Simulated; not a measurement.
# CoO: a series of runs, part 2 of 2

A sequence of runs on CoO, in the order made. Open shells can settle in several states, so each run is read by itself.

DFT PBE+U, scalar-relativistic, plane waves, PAW. Earlier steps stand in the parts before.

## (4) Volume fm: 1.18 V/V0

The input, input.yaml:

```yaml
crystal:
  lattice:
    - [1.6931006435, 0.9775121123, 5.4240915047]
    - [-1.6931006435, 0.9775121123, 5.4240915047]
    - [0.0, -1.9550242246, 5.4240915047]
  atoms:
    - { symbol: Co, position: [0.99948773, 0.99948773, 0.99948773], spin: 3.0 }
    - { symbol: Co, position: [0.49949059, 0.49949059, 0.49949059], spin: 3.0 }
    - { symbol: O, position: [0.37549553, 0.37549553, 0.37549553] }
    - { symbol: O, position: [0.8755255, 0.8755255, 0.8755255] }
basis:
  ecutwfc: 420
kpoints:
  mp_grid: { grid: [12, 12, 12] }
hamiltonian:
  xc: pbe
  hubbard: { sites: [{ species: Co, l: d, u_eff: 3.32 }] }
scf:
  occupations: { method: gaussian, width: 0.02 }
output:
  forces: true
  stress: true
  eigenvalues: true
  populations: true
magnetization:
  spin_polarized: true
```

The run is started by

```console
dft run input.yaml --threads 1 --pin off --max-ram 2560MiB --backend cpu --events-out ev --progress --plain --runs-dir out
```

Output (excerpt; [...] marks lines left out):

```text
Warning: RAYON_NUM_THREADS=1 ignored (pool sized by the plan → 1); use --threads N
[...]
Co: projections on atomic orbitals take those of the free atom [Ne] 3s2 3p6 3d7 4s2, of charge +0.00 (hamiltonian.pseudopotentials.projection_atoms); the dataset's partial waves leave at most 1.4e-6 of an orbital's norm unspanned inside its sphere
O: projections on atomic orbitals take those of the free atom [He] 2s2 2p4, of charge +0.00 (hamiltonian.pseudopotentials.projection_atoms); the dataset's partial waves leave at most 1.9e-8 of an orbital's norm unspanned inside its sphere
[...]
Pseudopotentials: kind: paw
Pseudopotential: Co, paw, valence charge 17, recommended cutoff 420 eV (normal), Co.paw
Pseudopotential: O, paw, valence charge 6, recommended cutoff 420 eV (normal), O.paw
Functional definition: PBE
[...]
Crystal: 4 atoms, lattice volume = 53.862 Å³
Basis set: ecut = 420 eV, 1057 PW (Γ), FFT grids on a1−a3, a2−a3, a3, exchange–correlation on 48×48×80 points (8 copies of the dense FFT grid, shifted against one another)
[...]
WARN: an SCF from antiferromagnetic starting moments (-3.00, 3.00, 0.00, 0.00 Bohr magnetons, atom by atom) was not made, by what the run has read of turns of its moments that order reads lower: the deck asks for what bars it, or types moments that do (magnetization.spin_polarized, in the [...]
Spin contamination: 0.0079 ħ² per cell (⟨S²⟩ above its minimum at these occupations)
Per-site moments (μB) at R_I (Å): [(2.5024185838028483, 0.8320733173252515), (2.502716125966719, 0.8322936825688237), (0.18201803607043565, 0.8322936825688237), (0.18201643324985392, 0.8320733173252515)]
Free energy (F): -11382.951398 eV
[...]
E sigma→0 (E₀):  -11382.951398 eV
Fermi energy:    8.201194 eV
[...]
--- Forces (eV/Å), atoms counted from 1 ---
  atom   1  Co    -0.00000000    -0.00000000     0.20233244
  atom   2  Co     0.00000000    -0.00000000     0.20050319
  atom   3  O      0.00000000     0.00000000    -0.19789098
  atom   4  O      0.00000000     0.00000000    -0.20494275
[...]
--- Stress (GPa, compression-positive) ---
       -9.497497       0.000000       0.000000
        0.000000      -9.497497       0.000000
        0.000000       0.000000      -5.768898
  P = ⅓ Tr σ = -8.2546 GPa (-82.546 kbar)
--- Band table (eV; the first three rows and the last of 378) ---
[...]
Occupation matrices written to <dir>
--- Löwdin populations: 4 sites ---
  site symbol       q [e]    m [muB]
     0     Co     15.8054     2.6941
     1     Co     15.8054     2.6942
     2      O      7.0542     0.2746
     3      O      7.0542     0.2746
  spilling = 0.006104 (of n_electrons = 46.000000)
```

Caution: the run may have ended on a state that is not the lowest.

It took 2.1 min on 1 thread of Arm Neoverse V2, shared host; peak memory 1 GiB.

## (5) Results

What follows sums up all 2 parts.

| step | level | volume (Å³/atom) | pressure (GPa) | gap on the mesh (eV) | largest spin moment (μB) | time |
| --- | --- | --- | --- | --- | --- | --- |
| 2 | PBE+U, scalar-relativistic | 11.868 | 7.4 | 0.35 | 2.43 | 2 min |
| 3 | PBE+U, scalar-relativistic | 12.553 | -0.6 | 0.39 | 2.47 | 2.7 min |
| 4 | PBE+U, scalar-relativistic | 13.466 | -8.3 | 0.42 | 2.50 | 2.1 min |

Each row holds for the state that its run reached, which need not be the ground state, so the rows aren't joined into a trend here.
